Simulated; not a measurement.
**Sn3Bi: scans of the energy surface**

This session takes Sn3Bi and sets out to measure how stiffly every Sn atom is held and strain the cell along the Voigt pattern (0, 1, 0, 0, 0, 0).

Method: DFT PBEsol, scalar-relativistic, plane waves, PAW.

1 further run of the same task is left out (set aside as unsound or not needed).

**1. Starting point**

The structure is tetragonal, space group I4/mmm (No. 139). The conventional cell has a = 4.776 Å, b = 4.776 Å, c = 9.692 Å, α = 90.00°, β = 90.00°, γ = 90.00°. Sn (site symmetry 4/mmm) has 4 Bi at 3.38 Å and 8 Sn at 3.40 Å in its first shell of neighbours. Sn (site symmetry -4m2) has 8 Sn at 3.38 to 3.40 Å and 4 Bi at 3.40 Å in its first shell of neighbours. Bi (site symmetry 4/mmm) has 12 Sn at 3.38 to 3.40 Å in its first shell of neighbours.

As a file:

```
Sn Bi
1.0
    -2.38798    2.38798    4.84586
     2.38798   -2.38798    4.84586
     2.38798    2.38798   -4.84586
Sn Bi
3 1
Direct
  0.50000 0.50000 0.00000
  0.25000 0.75000 0.50000
  0.75000 0.25000 0.50000
  0.00000 0.00000 0.00000
```

It goes back to an entry of the Materials Project, which need not be the stable form.

This cell was relaxed beforehand with the same method: volume 27.63 Å³/atom, gap on the mesh none (metal).

**2. The reference: the undisturbed cell on the scan's mesh**

Input file input.yaml:

```yaml
crystal:
  lattice:
    - [-2.3879790465, 2.3879790465, 4.8458600118]
    - [2.3879790465, -2.3879790465, 4.8458600118]
    - [2.3879790465, 2.3879790465, -4.8458600118]
  atoms:
    - { symbol: Sn, position: [0.5, 0.5, 0.0] }
    - { symbol: Sn, position: [0.25, 0.75, 0.5] }
    - { symbol: Sn, position: [0.75, 0.25, 0.5] }
    - { symbol: Bi, position: [0.0, 0.0, 0.0] }
basis:
  ecutwfc: 420
kpoints:
  mp_grid: { grid: [14, 14, 14] }
hamiltonian:
  xc: pbesol
scf:
  occupations: { method: gaussian, width: 0.15 }
output:
  forces: true
  stress: true
  eigenvalues: true
```

Started as:

```
$ dft run input.yaml --threads 1 --pin off --max-ram 2560MiB --backend cpu --events-out ev --progress --plain --runs-dir out
```

Output, shortened:

```text
Warning: RAYON_NUM_THREADS=1 ignored (pool sized by the plan → 1); use --threads N
[...]
Pseudopotentials: kind: paw
Pseudopotential: Sn, paw, valence charge 14, recommended cutoff 420 eV (normal), Sn.paw
Pseudopotential: Bi, paw, valence charge 15, recommended cutoff 420 eV (normal), Bi.paw
Functional definition: PBEsol
[...]
Crystal: 4 atoms, lattice volume = 110.533 Å³
Basis set: ecut = 420 eV, 2121 PW (Γ), exchange–correlation on 80×80×80 points (8 copies of the dense FFT grid, shifted against one another)
Bands: 35, of which v1, the nominal top of the filled ones, is band 29 counted from 1 (28 counted from 0)
Symmetry: 16 space group operations
Space group: I4/mmm (ITA 139), of the structure as read, at distance tolerance 4.8e-5 Å
k-points: 244 of 2744
[...]
SCF iter   1: F=—  HF=-30091.160295 eV  |F-HF|=—  |Δ(HF+E_count)|=         —  Δρ=2.61e-3  dr2=4.40e-3  ethr=1.77e-3  ⟨swp⟩=6.8  Hψ=39676  notcnv=0
[...]
SCF iter   6: F=-30091.157842 eV  HF=-30091.157842 eV  |F-HF|=1.76e-8  |Δ(HF+E_count)|=   1.32e-7  Δρ=4.25e-6  dr2=4.09e-8  ethr=1.75e-10  ⟨swp⟩=9.0  Hψ=41770  notcnv=0
[...]
SCF converged after 6 iterations
Free energy (F): -30091.157842 eV
[...]
E sigma→0 (E₀):  -30091.145102 eV
Entropy (-TS):   -0.025480 eV (-6.370 meV/atom)
Fermi energy:    11.348274 eV
[...]
--- Forces (eV/Å), atoms counted from 1 ---
  atom   1  Sn    -0.00000000     0.00000000     0.00000000
  atom   2  Sn    -0.00000000     0.00000000     0.00000000
  atom   3  Sn     0.00000000     0.00000000     0.00000000
  atom   4  Bi    -0.00000000    -0.00000000     0.00000000
[...]
--- Stress (GPa, compression-positive) ---
        0.011576      -0.000000       0.000000
       -0.000000       0.011576       0.000000
        0.000000       0.000000      -0.156252
  P = ⅓ Tr σ = -0.0444 GPa (-0.444 kbar)
--- Band table (eV; the first three rows and the last of 244) ---
[...]
```

It took 53 s on 1 thread of Arm Neoverse V1, shared host; peak memory 0.84 GiB.

Reference values: F = -30091.1578 eV; pressure -0.04 GPa; largest force 0.000 eV/Å; gap on the mesh none (metal).

**3. The scan: shifting one sublattice**

Every Sn atom is moved by x along the Cartesian unit vector (0.000, -1.000, 0.000); the cell and all other atoms stay fixed. Forces below are components along that vector, summed over the moved atoms.

**4. Point x = -0.500 Å**

Changes to input.yaml since step 2:

```diff
@@ -6,5 +6,5 @@
   atoms:
-    - { symbol: Sn, position: [0.5, 0.5, 0.0] }
-    - { symbol: Sn, position: [0.25, 0.75, 0.5] }
-    - { symbol: Sn, position: [0.75, 0.25, 0.5] }
+    - { symbol: Sn, position: [0.6046910359, 0.5, 0.1046910359] }
+    - { symbol: Sn, position: [0.3546910359, 0.75, 0.6046910359] }
+    - { symbol: Sn, position: [0.8546910359, 0.25, 0.6046910359] }
     - { symbol: Bi, position: [0.0, 0.0, 0.0] }
```

Started as:

```
$ dft run input.yaml --threads 1 --pin off --max-ram 2560MiB --backend cpu --events-out ev --progress --plain --runs-dir out
```

Output, shortened:

```text
Warning: RAYON_NUM_THREADS=1 ignored (pool sized by the plan → 1); use --threads N
[...]
[... 4 set-up lines as earlier in the session ...]
[...]
Crystal: 4 atoms, lattice volume = 110.533 Å³
Basis set: ecut = 420 eV, 2121 PW (Γ), exchange–correlation on 80×80×80 points (8 copies of the dense FFT grid, shifted against one another)
Bands: 35, of which v1, the nominal top of the filled ones, is band 29 counted from 1 (28 counted from 0)
Symmetry: 4 space group operations
Space group: Imm2 (ITA 44), of the structure as read, at distance tolerance 4.8e-5 Å
k-points: 428 of 2744 (time reversal used)
[...]
SCF iter   1: F=—  HF=-30090.939093 eV  |F-HF|=—  |Δ(HF+E_count)|=         —  Δρ=2.73e-3  dr2=4.71e-3  ethr=1.77e-3  ⟨swp⟩=7.1  Hψ=66502  notcnv=0
[...]
SCF iter   6: F=-30090.937234 eV  HF=-30090.937234 eV  |F-HF|=1.03e-8  |Δ(HF+E_count)|=   8.04e-8  Δρ=4.64e-6  dr2=3.14e-8  ethr=1.75e-10  ⟨swp⟩=9.2  Hψ=73850  notcnv=0
[...]
SCF converged after 6 iterations
Free energy (F): -30090.937234 eV
[...]
E sigma→0 (E₀):  -30090.924696 eV
Entropy (-TS):   -0.025076 eV (-6.269 meV/atom)
Fermi energy:    11.341640 eV
[...]
--- Forces (eV/Å), atoms counted from 1 ---
  atom   1  Sn     0.00000000    -0.90665343     0.00000000
  atom   2  Sn     0.00000000    -0.07233888    -0.30780066
  atom   3  Sn     0.00000000    -0.07233888     0.30780066
  atom   4  Bi     0.00000000     1.05132542     0.00000000
[...]
--- Stress (GPa, compression-positive) ---
        2.650600       0.000000       0.000000
        0.000000       1.354570       0.000000
        0.000000       0.000000       2.554696
  P = ⅓ Tr σ = 2.1866 GPa (21.866 kbar)
--- Band table (eV; the first three rows and the last of 428) ---
[...]
```

It took 2.6 min on 1 thread of Arm Neoverse V1, shared host; peak memory 1.3 GiB.

**5. At x = 0.375 Å**

Changes to input.yaml since step 4:

```diff
@@ -6,5 +6,5 @@
   atoms:
-    - { symbol: Sn, position: [0.6046910359, 0.5, 0.1046910359] }
-    - { symbol: Sn, position: [0.3546910359, 0.75, 0.6046910359] }
-    - { symbol: Sn, position: [0.8546910359, 0.25, 0.6046910359] }
+    - { symbol: Sn, position: [0.4214817231, 0.5, -0.0785182769] }
+    - { symbol: Sn, position: [0.1714817231, 0.75, 0.4214817231] }
+    - { symbol: Sn, position: [0.6714817231, 0.25, 0.4214817231] }
     - { symbol: Bi, position: [0.0, 0.0, 0.0] }
```

Started as:

```
$ dft run input.yaml --threads 1 --pin off --max-ram 2560MiB --backend cpu --events-out ev --progress --plain --runs-dir out
```

Output, shortened:

```text
Warning: RAYON_NUM_THREADS=1 ignored (pool sized by the plan → 1); use --threads N
[...]
[... 4 set-up lines as earlier in the session ...]
[...]
Crystal: 4 atoms, lattice volume = 110.533 Å³
Basis set: ecut = 420 eV, 2121 PW (Γ), exchange–correlation on 80×80×80 points (8 copies of the dense FFT grid, shifted against one another)
Bands: 35, of which v1, the nominal top of the filled ones, is band 29 counted from 1 (28 counted from 0)
[... 2 set-up lines as earlier in the session ...]
k-points: 428 of 2744 (time reversal used)
[...]
SCF iter   1: F=—  HF=-30091.046769 eV  |F-HF|=—  |Δ(HF+E_count)|=         —  Δρ=2.68e-3  dr2=4.40e-3  ethr=1.77e-3  ⟨swp⟩=7.0  Hψ=69005  notcnv=0
[...]
SCF iter   6: F=-30091.044612 eV  HF=-30091.044612 eV  |F-HF|=4.78e-9  |Δ(HF+E_count)|=   7.68e-8  Δρ=4.16e-6  dr2=2.63e-8  ethr=1.75e-10  ⟨swp⟩=9.1  Hψ=72862  notcnv=0
[...]
SCF converged after 6 iterations
Free energy (F): -30091.044612 eV
[...]
E sigma→0 (E₀):  -30091.032078 eV
Entropy (-TS):   -0.025069 eV (-6.267 meV/atom)
Fermi energy:    11.348988 eV
[...]
--- Forces (eV/Å), atoms counted from 1 ---
  atom   1  Sn     0.00000000     0.64088156     0.00000000
  atom   2  Sn     0.00000000     0.02053666    -0.16622742
  atom   3  Sn     0.00000000     0.02053666     0.16622742
  atom   4  Bi     0.00000000    -0.68195219     0.00000000
[...]
--- Stress (GPa, compression-positive) ---
        1.446956       0.000000       0.000000
        0.000000       0.801630       0.000000
        0.000000       0.000000       1.409223
  P = ⅓ Tr σ = 1.2193 GPa (12.193 kbar)
--- Band table (eV; the first three rows and the last of 428) ---
[...]
```

Run time: 2.7 min. Hardware: 1 thread of Arm Neoverse V1, shared host; peak memory 1.3 GiB.

**6. x = -0.250 Å**

Changes to input.yaml since step 5:

```diff
@@ -6,5 +6,5 @@
   atoms:
-    - { symbol: Sn, position: [0.4214817231, 0.5, -0.0785182769] }
-    - { symbol: Sn, position: [0.1714817231, 0.75, 0.4214817231] }
-    - { symbol: Sn, position: [0.6714817231, 0.25, 0.4214817231] }
+    - { symbol: Sn, position: [0.5523455179, 0.5, 0.0523455179] }
+    - { symbol: Sn, position: [0.3023455179, 0.75, 0.5523455179] }
+    - { symbol: Sn, position: [0.8023455179, 0.25, 0.5523455179] }
     - { symbol: Bi, position: [0.0, 0.0, 0.0] }
```

Started as:

```
$ dft run input.yaml --threads 1 --pin off --max-ram 2560MiB --backend cpu --events-out ev --progress --plain --runs-dir out
```

Output, shortened:

```text
Warning: RAYON_NUM_THREADS=1 ignored (pool sized by the plan → 1); use --threads N
[...]
[... 4 set-up lines as earlier in the session ...]
[...]
Crystal: 4 atoms, lattice volume = 110.533 Å³
Basis set: ecut = 420 eV, 2121 PW (Γ), exchange–correlation on 80×80×80 points (8 copies of the dense FFT grid, shifted against one another)
Bands: 35, of which v1, the nominal top of the filled ones, is band 29 counted from 1 (28 counted from 0)
[... 2 set-up lines as earlier in the session ...]
k-points: 428 of 2744 (time reversal used)
[...]
SCF iter   1: F=—  HF=-30091.113598 eV  |F-HF|=—  |Δ(HF+E_count)|=         —  Δρ=2.63e-3  dr2=4.27e-3  ethr=1.77e-3  ⟨swp⟩=7.0  Hψ=69776  notcnv=0
[...]
SCF iter   6: F=-30091.111278 eV  HF=-30091.111278 eV  |F-HF|=7.72e-9  |Δ(HF+E_count)|=   9.81e-8  Δρ=4.05e-6  dr2=2.83e-8  ethr=1.75e-10  ⟨swp⟩=9.0  Hψ=72390  notcnv=0
[...]
SCF converged after 6 iterations
Free energy (F): -30091.111278 eV
[...]
E sigma→0 (E₀):  -30091.098644 eV
Entropy (-TS):   -0.025267 eV (-6.317 meV/atom)
Fermi energy:    11.350833 eV
[...]
--- Forces (eV/Å), atoms counted from 1 ---
  atom   1  Sn     0.00000000    -0.40589558     0.00000000
  atom   2  Sn     0.00000000     0.00422554    -0.07206353
  atom   3  Sn     0.00000000     0.00422554     0.07206353
  atom   4  Bi     0.00000000     0.39744243     0.00000000
[...]
--- Stress (GPa, compression-positive) ---
        0.639478       0.000000       0.000000
        0.000000       0.372689       0.000000
        0.000000       0.000000       0.555089
  P = ⅓ Tr σ = 0.5224 GPa (5.224 kbar)
--- Band table (eV; the first three rows and the last of 428) ---
[...]
```

Wall time 2.7 min (1 thread of Arm Neoverse V1, shared host); peak memory 1.3 GiB.

**7. Results of the scan**

All points in order; energies are free energies above the reference cell:

| x (Å) | ΔE (meV/cell) | force on the moved atoms (eV/Å) | pressure (GPa) |
| --- | --- | --- | --- |
| -0.500 | 220.6 | 1.051 | 2.2 |
| -0.250 | 46.6 | 0.398 | 0.5 |
| 0.000 | 0.0 | 0.000 | 0.0 |
| 0.375 | 113.2 | -0.682 | 1.2 |

**8. Setting up a strain scan**

The cell is strained by ε times the Voigt pattern (0, 1, 0, 0, 0, 0) (xx, yy, zz, yz, xz, xy; engineering shear), with fractional coordinates fixed (clamped ions). The stress on the pattern is the sum of the stress components weighted by it, tension positive.

**9. At ε = -0.0400**

Input file input.yaml:

```yaml
crystal:
  lattice:
    - [-2.3879790465, 2.2924598846, 4.8458600118]
    - [2.3879790465, -2.2924598846, 4.8458600118]
    - [2.3879790465, 2.2924598846, -4.8458600118]
  atoms:
    - { symbol: Sn, position: [0.5, 0.5, 0.0] }
    - { symbol: Sn, position: [0.25, 0.75, 0.5] }
    - { symbol: Sn, position: [0.75, 0.25, 0.5] }
    - { symbol: Bi, position: [0.0, 0.0, 0.0] }
basis:
  ecutwfc: 420
kpoints:
  mp_grid: { grid: [14, 14, 14] }
hamiltonian:
  xc: pbesol
scf:
  occupations: { method: gaussian, width: 0.15 }
output:
  forces: true
  stress: true
  eigenvalues: true
```

Started as:

```
$ dft run input.yaml --threads 1 --pin off --max-ram 2560MiB --backend cpu --events-out ev --progress --plain --runs-dir out
```

Output, shortened:

```text
Warning: RAYON_NUM_THREADS=1 ignored (pool sized by the plan → 1); use --threads N
[...]
[... 4 set-up lines as earlier in the session ...]
[...]
Crystal: 4 atoms, lattice volume = 106.112 Å³
Basis set: ecut = 420 eV, 2069 PW (Γ), exchange–correlation on 80×80×80 points (8 copies of the dense FFT grid, shifted against one another)
Bands: 35, of which v1, the nominal top of the filled ones, is band 29 counted from 1 (28 counted from 0)
Symmetry: 8 space group operations
Space group: Immm (ITA 71), of the structure as read, at distance tolerance 4.7e-5 Å
k-points: 428 of 2744
[...]
SCF iter   1: F=—  HF=-30091.126757 eV  |F-HF|=—  |Δ(HF+E_count)|=         —  Δρ=2.68e-3  dr2=4.34e-3  ethr=1.77e-3  ⟨swp⟩=6.9  Hψ=69681  notcnv=0
[...]
SCF iter   6: F=-30091.124323 eV  HF=-30091.124323 eV  |F-HF|=1.30e-8  |Δ(HF+E_count)|=   9.59e-8  Δρ=3.84e-6  dr2=3.13e-8  ethr=1.75e-10  ⟨swp⟩=8.9  Hψ=71875  notcnv=0
[...]
SCF converged after 6 iterations
Free energy (F): -30091.124323 eV
[...]
E sigma→0 (E₀):  -30091.111408 eV
Entropy (-TS):   -0.025828 eV (-6.457 meV/atom)
Fermi energy:    11.995917 eV
[...]
--- Forces (eV/Å), atoms counted from 1 ---
  atom   1  Sn     0.00000000     0.00000000     0.00000000
  atom   2  Sn     0.00000000     0.00000000    -0.02735315
  atom   3  Sn    -0.00000000    -0.00000000     0.02735315
  atom   4  Bi     0.00000000     0.00000000    -0.00000000
[...]
--- Stress (GPa, compression-positive) ---
        2.588414       0.000000       0.000000
        0.000000       2.512511      -0.000000
        0.000000      -0.000000       2.172888
  P = ⅓ Tr σ = 2.4246 GPa (24.246 kbar)
--- Band table (eV; the first three rows and the last of 428) ---
[...]
```

It took 92 s on 1 thread of Arm Neoverse V1, shared host; peak memory 1.2 GiB.

(Part 1 of 2 ends here.)
